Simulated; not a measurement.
# ZnSe2: interstitial F

What does interstitial F do to the electrons of ZnSe2 (Pa-3 host)? The defect is relaxed in a supercell and its densities are compared with the perfect crystal's.

Program: an electronic-structure code. Level of theory: DFT PBE, scalar-relativistic, plane waves, PAW. These are calculated values, not measurements.

## Step 1: The structure to begin with

Symmetry: Pa-3, No. 205, cubic system. The conventional cell has a = 6.374 Å, b = 6.374 Å, c = 6.374 Å, α = 90.00°, β = 90.00°, γ = 90.00°. Around Zn (site symmetry -3) lie 6 Se at 2.68 Å. Around Se (site symmetry 3) lie 1 Se at 2.40 Å and 3 Zn at 2.68 Å.

Structure file:

```cif
data_structure
_symmetry_space_group_name_H-M 'P 1'
_symmetry_Int_Tables_number 1
_cell_length_a 11.0403
_cell_length_b 11.0403
_cell_length_c 11.0403
_cell_angle_alpha 109.471
_cell_angle_beta 109.471
_cell_angle_gamma 109.471
_cell_volume 1035.91
loop_
_atom_site_label
_atom_site_type_symbol
_atom_site_fract_x
_atom_site_fract_y
_atom_site_fract_z
_atom_site_occupancy
Zn1 Zn 0.75000 0.25000 0.00000 1
Zn2 Zn 0.25000 0.75000 0.00000 1
Zn3 Zn 0.25000 0.25000 0.50000 1
Zn4 Zn 0.75000 0.75000 0.50000 1
Zn5 Zn 0.75000 0.00000 0.25000 1
Zn6 Zn 0.25000 0.50000 0.25000 1
Zn7 Zn 0.25000 0.00000 0.75000 1
Zn8 Zn 0.75000 0.50000 0.75000 1
Zn9 Zn 0.50000 0.25000 0.25000 1
Zn10 Zn 0.00000 0.75000 0.25000 1
Zn11 Zn 0.00000 0.25000 0.75000 1
Zn12 Zn 0.50000 0.75000 0.75000 1
Zn13 Zn 0.00000 0.00000 0.00000 1
Zn14 Zn 0.50000 0.50000 0.00000 1
Zn15 Zn 0.50000 0.00000 0.50000 1
Zn16 Zn 0.00000 0.50000 0.50000 1
Se1 Se 0.14148 0.25000 0.00000 1
Se2 Se 0.64148 0.75000 0.00000 1
Se3 Se 0.64148 0.25000 0.50000 1
Se4 Se 0.14148 0.75000 0.50000 1
Se5 Se 0.25000 0.00000 0.14148 1
Se6 Se 0.75000 0.50000 0.14148 1
Se7 Se 0.75000 0.00000 0.64148 1
Se8 Se 0.25000 0.50000 0.64148 1
Se9 Se 0.00000 0.14148 0.25000 1
Se10 Se 0.50000 0.64148 0.25000 1
Se11 Se 0.50000 0.14148 0.75000 1
Se12 Se 0.00000 0.64148 0.75000 1
Se13 Se 0.60852 0.10852 0.10852 1
Se14 Se 0.10852 0.60852 0.10852 1
Se15 Se 0.10852 0.10852 0.60852 1
Se16 Se 0.60852 0.60852 0.60852 1
Se17 Se 0.35852 0.25000 0.00000 1
Se18 Se 0.85852 0.75000 0.00000 1
Se19 Se 0.85852 0.25000 0.50000 1
Se20 Se 0.35852 0.75000 0.50000 1
Se21 Se 0.25000 0.00000 0.35852 1
Se22 Se 0.75000 0.50000 0.35852 1
Se23 Se 0.75000 0.00000 0.85852 1
Se24 Se 0.25000 0.50000 0.85852 1
Se25 Se 0.00000 0.35852 0.25000 1
Se26 Se 0.50000 0.85852 0.25000 1
Se27 Se 0.50000 0.35852 0.75000 1
Se28 Se 0.00000 0.85852 0.75000 1
Se29 Se 0.39148 0.39148 0.39148 1
Se30 Se 0.89148 0.89148 0.39148 1
Se31 Se 0.89148 0.39148 0.89148 1
Se32 Se 0.39148 0.89148 0.89148 1
```

The runs take a perfect supercell of 48 atoms; the defect goes to fractional position (0.083, 0.583, 0.333).

## Step 2: The perfect supercell

input.yaml reads:

```yaml
crystal:
  lattice:
    - [-6.374129, 6.374129, 6.374129]
    - [6.374129, -6.374129, 6.374129]
    - [6.374129, 6.374129, -6.374129]
  atoms:
    - { symbol: Zn, position: [0.75, 0.25, 0.0] }
    - { symbol: Zn, position: [0.25, 0.75, 0.0] }
    - { symbol: Zn, position: [0.25, 0.25, 0.5] }
    - { symbol: Zn, position: [0.75, 0.75, 0.5] }
    - { symbol: Zn, position: [0.75, 0.0, 0.25] }
    - { symbol: Zn, position: [0.25, 0.5, 0.25] }
    - { symbol: Zn, position: [0.25, 0.0, 0.75] }
    - { symbol: Zn, position: [0.75, 0.5, 0.75] }
    - { symbol: Zn, position: [0.5, 0.25, 0.25] }
    - { symbol: Zn, position: [0.0, 0.75, 0.25] }
    - { symbol: Zn, position: [0.0, 0.25, 0.75] }
    - { symbol: Zn, position: [0.5, 0.75, 0.75] }
    - { symbol: Zn, position: [0.0, 0.0, 0.0] }
    - { symbol: Zn, position: [0.5, 0.5, 0.0] }
    - { symbol: Zn, position: [0.5, 0.0, 0.5] }
    - { symbol: Zn, position: [0.0, 0.5, 0.5] }
    - { symbol: Se, position: [0.141477, 0.25, 0.0] }
    - { symbol: Se, position: [0.641477, 0.75, 0.0] }
    - { symbol: Se, position: [0.641477, 0.25, 0.5] }
    - { symbol: Se, position: [0.141477, 0.75, 0.5] }
    - { symbol: Se, position: [0.25, 0.0, 0.141477] }
    - { symbol: Se, position: [0.75, 0.5, 0.141477] }
    - { symbol: Se, position: [0.75, 0.0, 0.641477] }
    - { symbol: Se, position: [0.25, 0.5, 0.641477] }
    - { symbol: Se, position: [0.0, 0.141477, 0.25] }
    - { symbol: Se, position: [0.5, 0.641477, 0.25] }
    - { symbol: Se, position: [0.5, 0.141477, 0.75] }
    - { symbol: Se, position: [0.0, 0.641477, 0.75] }
    - { symbol: Se, position: [0.608523, 0.108523, 0.108523] }
    - { symbol: Se, position: [0.108523, 0.608523, 0.108523] }
    - { symbol: Se, position: [0.108523, 0.108523, 0.608523] }
    - { symbol: Se, position: [0.608523, 0.608523, 0.608523] }
    - { symbol: Se, position: [0.358523, 0.25, 0.0] }
    - { symbol: Se, position: [0.858523, 0.75, 0.0] }
    - { symbol: Se, position: [0.858523, 0.25, 0.5] }
    - { symbol: Se, position: [0.358523, 0.75, 0.5] }
    - { symbol: Se, position: [0.25, 0.0, 0.358523] }
    - { symbol: Se, position: [0.75, 0.5, 0.358523] }
    - { symbol: Se, position: [0.75, 0.0, 0.858523] }
    - { symbol: Se, position: [0.25, 0.5, 0.858523] }
    - { symbol: Se, position: [0.0, 0.358523, 0.25] }
    - { symbol: Se, position: [0.5, 0.858523, 0.25] }
    - { symbol: Se, position: [0.5, 0.358523, 0.75] }
    - { symbol: Se, position: [0.0, 0.858523, 0.75] }
    - { symbol: Se, position: [0.391477, 0.391477, 0.391477] }
    - { symbol: Se, position: [0.891477, 0.891477, 0.391477] }
    - { symbol: Se, position: [0.891477, 0.391477, 0.891477] }
    - { symbol: Se, position: [0.391477, 0.891477, 0.891477] }
basis:
  ecutwfc: 420
  fft_grid_basis: typed
kpoints:
  mp_grid: { grid: [1, 1, 1] }
hamiltonian:
  xc: pbe
  pseudopotentials: { kind: paw }
scf:
  occupations: { method: gaussian, width: 0.05 }
output:
  forces: true
  stress: false
  eigenvalues: true
  bader: false
  write_density: true
  volumetric_format: npy
```

On the command line:

```
$ dft run input.yaml --threads 8 --pin off --max-ram 16384MiB --backend cpu --events-out ev --progress --plain --runs-dir out
```

The log of the run (excerpt; [...] marks lines left out):

```text
Warning: RAYON_NUM_THREADS=8 ignored (pool sized by the plan → 8); use --threads N
[...]
Pseudopotentials: kind: paw
Pseudopotential: Zn, paw, valence charge 12, recommended cutoff 420 eV (normal), Zn.paw
Pseudopotential: Se, paw, valence charge 16, recommended cutoff 420 eV (normal), Se.paw
Functional definition: PBE
[...]
Crystal: 48 atoms, lattice volume = 1035.911 Å³
Basis set: ecut = 420 eV, 20209 PW (Γ), exchange–correlation on 150×150×150 points (8 copies of the dense FFT grid, shifted against one another)
Bands: 423, of which v1, the nominal top of the filled ones, is band 352 counted from 1 (351 counted from 0)
Symmetry: 96 space group operations
[...]
SCF iter   8: F=-228129.992191 eV  HF=-228129.992191 eV  |F-HF|=2.62e-10  |Δ(HF+E_count)|=   7.48e-8  Δρ=9.84e-7  dr2=1.21e-8  ethr=1.42e-11  ⟨swp⟩=9.0  Hψ=1940  notcnv=0
[...]
SCF converged after 8 iterations
Free energy (F): -228129.992191 eV
[...]
E sigma→0 (E₀):  -228129.992191 eV
Fermi energy:    9.457658 eV
[...]
--- Forces (eV/Å), atoms counted from 1 ---
  atom   1  Zn     0.00000000     0.00000000     0.00000000
  atom   2  Zn    -0.00000000    -0.00000000    -0.00000000
  atom   3  Zn     0.00000000    -0.00000000     0.00000000
  atom   4  Zn     0.00000000     0.00000000    -0.00000000
  atom   5  Zn     0.00000000    -0.00000000    -0.00000000
  atom   6  Zn    -0.00000000    -0.00000000     0.00000000
  atom   7  Zn    -0.00000000    -0.00000000     0.00000000
  atom   8  Zn    -0.00000000    -0.00000000     0.00000000
[...]
--- Band table (eV) ---
[...]
```

It took 7.5 s on 8 threads of Arm Neoverse V2, shared host; peak memory 1.5 GiB.

## Step 3: Relaxing the defect cell

Atoms within 3.2 Å of the site are nudged at random by about 0.03 Å, and the nearest get small starting moments, so that symmetry and spin can break.

Edit input.yaml of step 2 so:

```diff
@@ -11,3 +11,3 @@
     - { symbol: Zn, position: [0.75, 0.0, 0.25] }
-    - { symbol: Zn, position: [0.25, 0.5, 0.25] }
+    - { symbol: Zn, position: [0.2453499103, 0.4955549234, 0.2505290318], spin: 0.5 }
     - { symbol: Zn, position: [0.25, 0.0, 0.75] }
@@ -15,3 +15,3 @@
     - { symbol: Zn, position: [0.5, 0.25, 0.25] }
-    - { symbol: Zn, position: [0.0, 0.75, 0.25] }
+    - { symbol: Zn, position: [0.0028488821, 0.7467897728, 0.2461225223], spin: 0.5 }
     - { symbol: Zn, position: [0.0, 0.25, 0.75] }
@@ -21,3 +21,3 @@
     - { symbol: Zn, position: [0.5, 0.0, 0.5] }
-    - { symbol: Zn, position: [0.0, 0.5, 0.5] }
+    - { symbol: Zn, position: [-0.0021794322, 0.4931819308, 0.4937420897], spin: 0.5 }
     - { symbol: Se, position: [0.141477, 0.25, 0.0] }
@@ -25,5 +25,5 @@
     - { symbol: Se, position: [0.641477, 0.25, 0.5] }
-    - { symbol: Se, position: [0.141477, 0.75, 0.5] }
+    - { symbol: Se, position: [0.142770218, 0.7495731464, 0.4980450394], spin: 0.5 }
     - { symbol: Se, position: [0.25, 0.0, 0.141477] }
-    - { symbol: Se, position: [0.75, 0.5, 0.141477] }
+    - { symbol: Se, position: [0.7520032592, 0.501991725, 0.1354164495] }
     - { symbol: Se, position: [0.75, 0.0, 0.641477] }
@@ -35,3 +35,3 @@
     - { symbol: Se, position: [0.608523, 0.108523, 0.108523] }
-    - { symbol: Se, position: [0.108523, 0.608523, 0.108523] }
+    - { symbol: Se, position: [0.1042201464, 0.6104368896, 0.1099442776] }
     - { symbol: Se, position: [0.108523, 0.108523, 0.608523] }
@@ -41,3 +41,3 @@
     - { symbol: Se, position: [0.858523, 0.25, 0.5] }
-    - { symbol: Se, position: [0.358523, 0.75, 0.5] }
+    - { symbol: Se, position: [0.3625236139, 0.7556329465, 0.5017442544], spin: 0.5 }
     - { symbol: Se, position: [0.25, 0.0, 0.358523] }
@@ -46,3 +46,3 @@
     - { symbol: Se, position: [0.25, 0.5, 0.858523] }
-    - { symbol: Se, position: [0.0, 0.358523, 0.25] }
+    - { symbol: Se, position: [-0.0039945945, 0.3550477244, 0.2487064448], spin: 0.5 }
     - { symbol: Se, position: [0.5, 0.858523, 0.25] }
@@ -54,2 +54,5 @@
     - { symbol: Se, position: [0.391477, 0.891477, 0.891477] }
+    - { symbol: F, position: [0.0813760422, 0.5800936491, 0.3345228942], spin: 0.5 }
+magnetization:
+  spin_polarized: true
 basis:
@@ -67,5 +70,10 @@
   stress: false
-  eigenvalues: true
+  eigenvalues: false
   bader: false
-  write_density: true
+  write_density: false
   volumetric_format: npy
+  populations: true
+relax:
+  adjacent_minimum: "off"
+  max_steps: 30
+  f_tol: 0.05
```

On the command line:

```
$ dft run input.yaml --threads 8 --pin off --max-ram 16384MiB --backend cpu --events-out ev --progress --plain --runs-dir out
```

The log of the run:

```text
settings of this run that can trade accuracy for cost: output.eigenvalues: false. Do not mix this run's numbers with those of runs without the same settings; the input reference describes each key
Warning: RAYON_NUM_THREADS=8 ignored (pool sized by the plan → 8); use --threads N
Engine: dft, aarch64-unknown-linux-gnu
[... 3 set-up lines as earlier in the session ...]
Pseudopotential: F, paw, valence charge 7, recommended cutoff 420 eV (normal), F.paw
[... 1 set-up line as earlier in the session ...]
  parameter kappa = 0.804
  parameter beta = 0.06672455060314922
  exchange = pbe_x(kappa = kappa, mu = beta*pi^2/3)
  correlation = pbe_c(beta = beta)
Crystal: 49 atoms, lattice volume = 1035.911 Å³
Basis set: ecut = 420 eV, 20209 PW (Γ), exchange–correlation on 150×150×150 points (8 copies of the dense FFT grid, shifted against one another)
Bands: 429, of which v1, the nominal top of the filled ones, is band 356 counted from 1 (355 counted from 0)
Symmetry: 1 space group operations
Space group: P1 (ITA 1), of the structure as read, at distance tolerance 1.0e-4 Å
Magnetic group: BNS 1.1 (UNI 1), of the structure as read, at distance tolerance 1.0e-4 Å
k-points: 1
Non-local potential: Zn, projectors of the file, l = 0: 2, l = 1: 2, l = 2: 3, l = 3: 1
Non-local potential: Se, projectors of the file, l = 0: 2, l = 1: 2, l = 2: 3, l = 3: 1
Non-local potential: F, projectors of the file, l = 0: 2, l = 1: 2, l = 2: 1
PAW form: soft (Blöchl's): semilocal exchange-correlation on the pseudo side does not see the compensation charge
PAW one-centre angular grid: Zn, 590 points (default); XC on 64 Gauss nodes
PAW one-centre angular grid: Se, 590 points (default); XC on 64 Gauss nodes
PAW one-centre angular grid: F, 110 points (default); XC on 64 Gauss nodes
Initial density: superposition of atomic densities (chi_scale 0.1, normalization cell, long waves kept (reshape's long-wave potential 0.87 eV rms))
Starting moments: Σ|m| = 3.5 μB on 7 of 49 sites
Initial wavefunctions: pseudopotential atomic-orbital guess
Functional: x = pbe(κ = 0.804, μ = 0.2195149727645171), c = pbe(β = 0.06672455060314922)
SCF iter   1: F=—  HF=-228981.645906 eV  |F-HF|=—  |Δ(HF+E_count)|=         —  Δρ=7.81e-2 (↑7.81e-2 ↓6.89e-2)  dr2=4.67e2  dr2_m=2.77e0  M=0.332 μB ∫|m|=0.503 μB  β_m=0.30  ethr=3.10e-3  ⟨swp⟩=6.0  Hψ=3283  notcnv=0  defer=16
preconditioner: auto → Resta (q_TF=auto, 2.562 Å⁻¹)  ε∞=5.1  [insulator: Δε(μ)=0.110 eV  Ē_g=11.208 eV  σ=0.050 eV  W_gap=0.68  n_scr=320 (ndim 8)  ℏωp=22.8 eV  f_vac=0.000  D(μ)=41.10/eV (n_scr^D=320)  ε∞_Penn≈5.1]
spin=Collinear: Resta preconditioning applied to the charge; magnetization (m = ρ↑ − ρ↓) channel mixes plain (no charge-response kernel on spin).
SCF iter   2: F=—  HF=-228939.805248 eV  |F-HF|=—  |Δ(HF+E_count)|=    4.18e1  Δρ=3.22e-2 (↑2.70e-2 ↓3.22e-2)  dr2=1.80e1  dr2_m=1.35e0  M=0.599 μB ∫|m|=0.698 μB  β_m=0.30  ethr=3.10e-3  ⟨swp⟩=5.0  Hψ=1860  notcnv=0  defer=118
SCF iter   3: F=—  HF=-228936.246238 eV  |F-HF|=—  |Δ(HF+E_count)|=    3.56e0  Δρ=1.83e-2 (↑1.60e-2 ↓1.83e-2)  dr2=6.50e0  dr2_m=6.62e-1  M=0.732 μB ∫|m|=0.818 μB  β_m=0.30  ethr=2.53e-3  ⟨swp⟩=2.5  Hψ=1409  notcnv=0  defer=118
SCF iter   4: F=—  HF=-228934.803888 eV  |F-HF|=—  |Δ(HF+E_count)|=    1.44e0  Δρ=1.13e-2 (↑1.13e-2 ↓9.65e-3)  dr2=2.49e0  dr2_m=3.24e-1  M=0.853 μB ∫|m|=0.936 μB  β_m=0.30  ethr=9.14e-4  ⟨swp⟩=4.0  Hψ=1518  notcnv=0  defer=118
SCF iter   5: F=—  HF=-228934.451677 eV  |F-HF|=—  |Δ(HF+E_count)|=   3.52e-1  Δρ=6.77e-3 (↑5.35e-3 ↓6.77e-3)  dr2=7.14e-1  dr2_m=1.71e-1  M=0.744 μB ∫|m|=0.832 μB  β_m=0.30  ethr=3.50e-4  ⟨swp⟩=5.0  Hψ=2118  notcnv=0  defer=118
SCF iter   6: F=—  HF=-228934.354632 eV  |F-HF|=—  |Δ(HF+E_count)|=   9.70e-2  Δρ=3.46e-3 (↑3.46e-3 ↓2.87e-3)  dr2=3.92e-2  dr2_m=8.32e-2  M=0.840 μB ∫|m|=0.931 μB  β_m=1.00  ethr=1.00e-4  ⟨swp⟩=3.5  Hψ=1441  notcnv=0  defer=118
[... 119 lines left out ...]
    - { symbol: Se, position: [0.25239610514351934, -0.0005296768527810122, 0.14336669558976878] }
    - { symbol: Se, position: [0.7083287685226534, 0.4797833059091482, 0.12015982677143203] }
    - { symbol: Se, position: [0.749084205728943, -0.004249657092083095, 0.6416112503645179] }
    - { symbol: Se, position: [0.25730686236728306, 0.4947751321004948, 0.6373573058315158] }
    - { symbol: Se, position: [0.0015896097257989891, 0.1447495192905079, 0.2514544798174411] }
    - { symbol: Se, position: [0.4992233186268323, 0.6417403803579449, 0.2551184660844132] }
    - { symbol: Se, position: [0.5078196193140689, 0.1439481766299864, 0.7537173448324069] }
    - { symbol: Se, position: [-0.0023000112119356125, 0.6379163039991607, 0.7451961669205872] }
    - { symbol: Se, position: [0.6155941635699498, 0.10864802304581331, 0.1214052106393905] }
    - { symbol: Se, position: [0.13279238518868558, 0.6113470796559466, 0.08951183497697196] }
    - { symbol: Se, position: [0.10963586413625087, 0.10753318898622666, 0.6102714057460672] }
    - { symbol: Se, position: [0.611560636128774, 0.6055137369694669, 0.6087156173585768] }
    - { symbol: Se, position: [0.35456899625808136, 0.24779819509881568, 0.003839990368649737] }
    - { symbol: Se, position: [0.8614483813931089, 0.7474414527473863, 0.0030597839221329012] }
    - { symbol: Se, position: [0.8626613527432745, 0.25139637246262225, 0.5018085931390832] }
    - { symbol: Se, position: [0.3600434328649126, 0.7522928263126609, 0.5086950162987108] }
    - { symbol: Se, position: [0.2501334599132284, -0.0038759121911588756, 0.3598123985528027] }
    - { symbol: Se, position: [0.7438748214980748, 0.49483939175917635, 0.3523943438481784] }
    - { symbol: Se, position: [0.751403034702234, 0.0011059727513813428, 0.8622415939586934] }
    - { symbol: Se, position: [0.24922918885606543, 0.49560115990066644, 0.8521874015849065] }
    - { symbol: Se, position: [0.0015443916024911741, 0.3647849335875809, 0.2515108553750325] }
    - { symbol: Se, position: [0.5049621713738549, 0.8613468726618208, 0.25588944097175] }
    - { symbol: Se, position: [0.5028237148166533, 0.3578005909770153, 0.7479973569619462] }
    - { symbol: Se, position: [-0.0031854997649886085, 0.8567111117248146, 0.7501377046607305] }
    - { symbol: Se, position: [0.39086228917101434, 0.39025536542969774, 0.3904866354346288] }
    - { symbol: Se, position: [0.8932595291756686, 0.887582550371504, 0.39153474456476844] }
    - { symbol: Se, position: [0.9005125106841365, 0.39399406042833385, 0.8931008696557774] }
    - { symbol: Se, position: [0.40076630383958994, 0.8947096803845569, 0.8979924284371781] }
    - { symbol: F, position: [0.0013117633409045482, 0.5871349823204827, 0.25111790003396095] }
--- Löwdin populations: 49 sites ---
  site symbol       q [e]    m [muB]
     0     Zn     10.7800     0.0000
     1     Zn     10.7693    -0.0000
     2     Zn     10.7742     0.0000
     3     Zn     10.7736     0.0000
     4     Zn     10.7743     0.0000
     5     Zn     10.7804     0.0000
     6     Zn     10.7694    -0.0000
     7     Zn     10.7736     0.0000
     8     Zn     10.7712     0.0000
     9     Zn     10.6890     0.0000
    10     Zn     10.7713     0.0000
    11     Zn     10.7714     0.0000
    12     Zn     10.7743     0.0000
    13     Zn     10.7693    -0.0000
    14     Zn     10.7736     0.0000
    15     Zn     10.7800     0.0000
    16     Se     16.4860    -0.0000
    17     Se     16.4729    -0.0000
    18     Se     16.4808    -0.0000
    19     Se     16.4013    -0.0000
    20     Se     16.4727    -0.0000
    21     Se     16.4006    -0.0000
    22     Se     16.4808    -0.0000
    23     Se     16.4861    -0.0000
    24     Se     16.5278    -0.0000
    25     Se     16.4739    -0.0000
    26     Se     16.4738    -0.0000
    27     Se     16.4739    -0.0000
    28     Se     16.4863    -0.0000
    29     Se     16.4014    -0.0000
    30     Se     16.4731    -0.0000
    31     Se     16.4807    -0.0000
    32     Se     16.4627    -0.0000
    33     Se     16.4654    -0.0000
    34     Se     16.4731    -0.0000
    35     Se     16.4728    -0.0000
    36     Se     16.4654    -0.0000
    37     Se     16.4729    -0.0000
    38     Se     16.4729    -0.0000
    39     Se     16.4623    -0.0000
    40     Se     16.3650    -0.0000
    41     Se     16.4728    -0.0000
    42     Se     16.4730    -0.0000
    43     Se     16.4730    -0.0000
    44     Se     16.4732    -0.0000
    45     Se     16.4653    -0.0000
    46     Se     16.4728    -0.0000
    47     Se     16.4626    -0.0000
    48      F      7.6752    -0.0000
  spilling = 0.005840 (of n_electrons = 711.000000)
settings of this run that can trade accuracy for cost: output.eigenvalues: false. Do not mix this run's numbers with those of runs without the same settings; the input reference describes each key
```

Wall time 2.2 min (8 threads of Arm Neoverse V2, shared host); peak memory 2.6 GiB.

```
step  energy from step 1 (eV)  largest force component (eV/Å)
   1                    0.000                           4.683
   2                   -1.081                           2.531
   3                   -1.563                           1.353
   4                   -1.976                           0.699
   5                   -2.304                           0.512
   6                   -2.417                           0.307
   7                   -2.472                           0.117
   8                   -2.465                           0.130
   9                   -2.490                           0.032
```

(Part 1 of 3 ends here.)
